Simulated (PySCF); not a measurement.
# The bond of BeO, level by level

What are the lowest state that PBE0 finds, the bond length, vibrational wavenumber and bond energy of BeO, and how much do these hang on the method?

Computed with PySCF 2.14.0. Level: Be pcseg-2, O pcseg-2, no relativity.

**1. The job**

The job is set up so:

```
atoms                         : Be, O
charge                        : 0
basis                         : Be pcseg-2, O pcseg-2
Hamiltonian                   : no relativity
basis functions               : 45
electrons treated             : 12
masses in u                   : 9.0122, 15.9949
levels                        : PBE0, PBE, r²SCAN, r²SCANh, LDA, B97-3, HF, MP2, SCS-MP2, CCSD, CCSD(T)
grid                          : 80 radial by 434 angular points
occupations                   : held fixed by the projection of orbital angular momentum
dissociation limit            : Be + O, each in its ground configuration
starting distance in angstrom : 1.560
values of 2S to try           : 0, 2
```

Launch:

```bash
$ OMP_NUM_THREADS=1 python dia.py task.json out
```

Further steps of the session: First curve: PBE0; Excited determinants; PBE; r²SCAN (meta-GGA); r²SCANh; LDA (local density); B97-3; RHF (mean field); Correlated methods on the Hartree–Fock reference.

Q: Predict the outcome of this session. Wanted: for each run, Re; ωe; De; μ.

As calculated:

Lowest PBE0 solution found, without spin–orbit coupling: ¹Σ⁺ (singlet), closed shell. State 2 has its PBE0 minimum 0.68 eV higher. State 3 has its PBE0 minimum 0.72 eV higher, as a spin-mixed determinant (⟨S²⟩ = 1.01), so this is no gap between pure states. State 4 has its PBE0 minimum 1.91 eV higher. The other levels ran on the lowest alone.

| level | Re (Å) | ωe (cm⁻¹) | De (eV) | μ (D) |
| --- | --- | --- | --- | --- |
| RHF | 1.296 | 1727 | 1.66 | -7.28 |
| RHF-MP2 | 1.348 | 1394 | 5.16 | n/a |
| RHF-SCS-MP2 | 1.342 | 1422 | 4.84 | n/a |
| RHF-CCSD | 1.323 | 1540 | 3.99 | n/a |
| RHF-CCSD(T) | 1.339 | 1443 | 4.30 | n/a |
| LDA | 1.330 | 1514 | 6.21 | -6.00 |
| PBE | 1.344 | 1475 | 5.21 | -5.88 |
| r²SCAN | 1.333 | 1529 | 4.89 | -6.27 |
| r²SCANh | 1.327 | 1556 | 4.68 | -6.43 |
| PBE0 | 1.323 | 1568 | 4.55 | -6.42 |
| B97-3 | 1.320 | 1584 | 4.65 | -6.48 |
| measured | 1.3309 | 1487.32 | n/a | n/a |

De is counted to Be + O in their ground configurations. A positive dipole means Be(−)O(+).

Measured values: Huber and Herzberg, Constants of Diatomic Molecules, 1979.

Differences from the measured constants:

| level | Re (mÅ) | ωe (%) |
| --- | --- | --- |
| RHF | -35 | +16.1 |
| RHF-MP2 | +17 | -6.3 |
| RHF-SCS-MP2 | +11 | -4.4 |
| RHF-CCSD | -8 | +3.6 |
| RHF-CCSD(T) | +8 | -3.0 |
| LDA | -1 | +1.8 |
| PBE | +13 | -0.8 |
| r²SCAN | +2 | +2.8 |
| r²SCANh | -4 | +4.6 |
| PBE0 | -8 | +5.4 |
| B97-3 | -11 | +6.5 |

What this shows: Judged by the measured constants: best bond length LDA (-1 mÅ), worst RHF (-35 mÅ); best wavenumber PBE (-0.8 %), worst RHF (+16.1 %). Hartree–Fock makes the bond too short and too stiff against this reference, as it mostly does. PBE gives a bond that is too long and too soft, as GGAs tend to. Among the levels with a De in the table, it runs from 1.66 eV (RHF) to 6.21 eV (LDA).

Correlated steps freeze 1 core orbital. T1 is 0.037 near the minimum (highest on the curve 0.049), which may point to more than one leading configuration.

**Sources of the measured values.**

Huber and Herzberg, Constants of Diatomic Molecules, 1979 reports, for the gas: bond length Re 1.3309 Å; harmonic wavenumber ωe 1487.32 cm⁻¹.
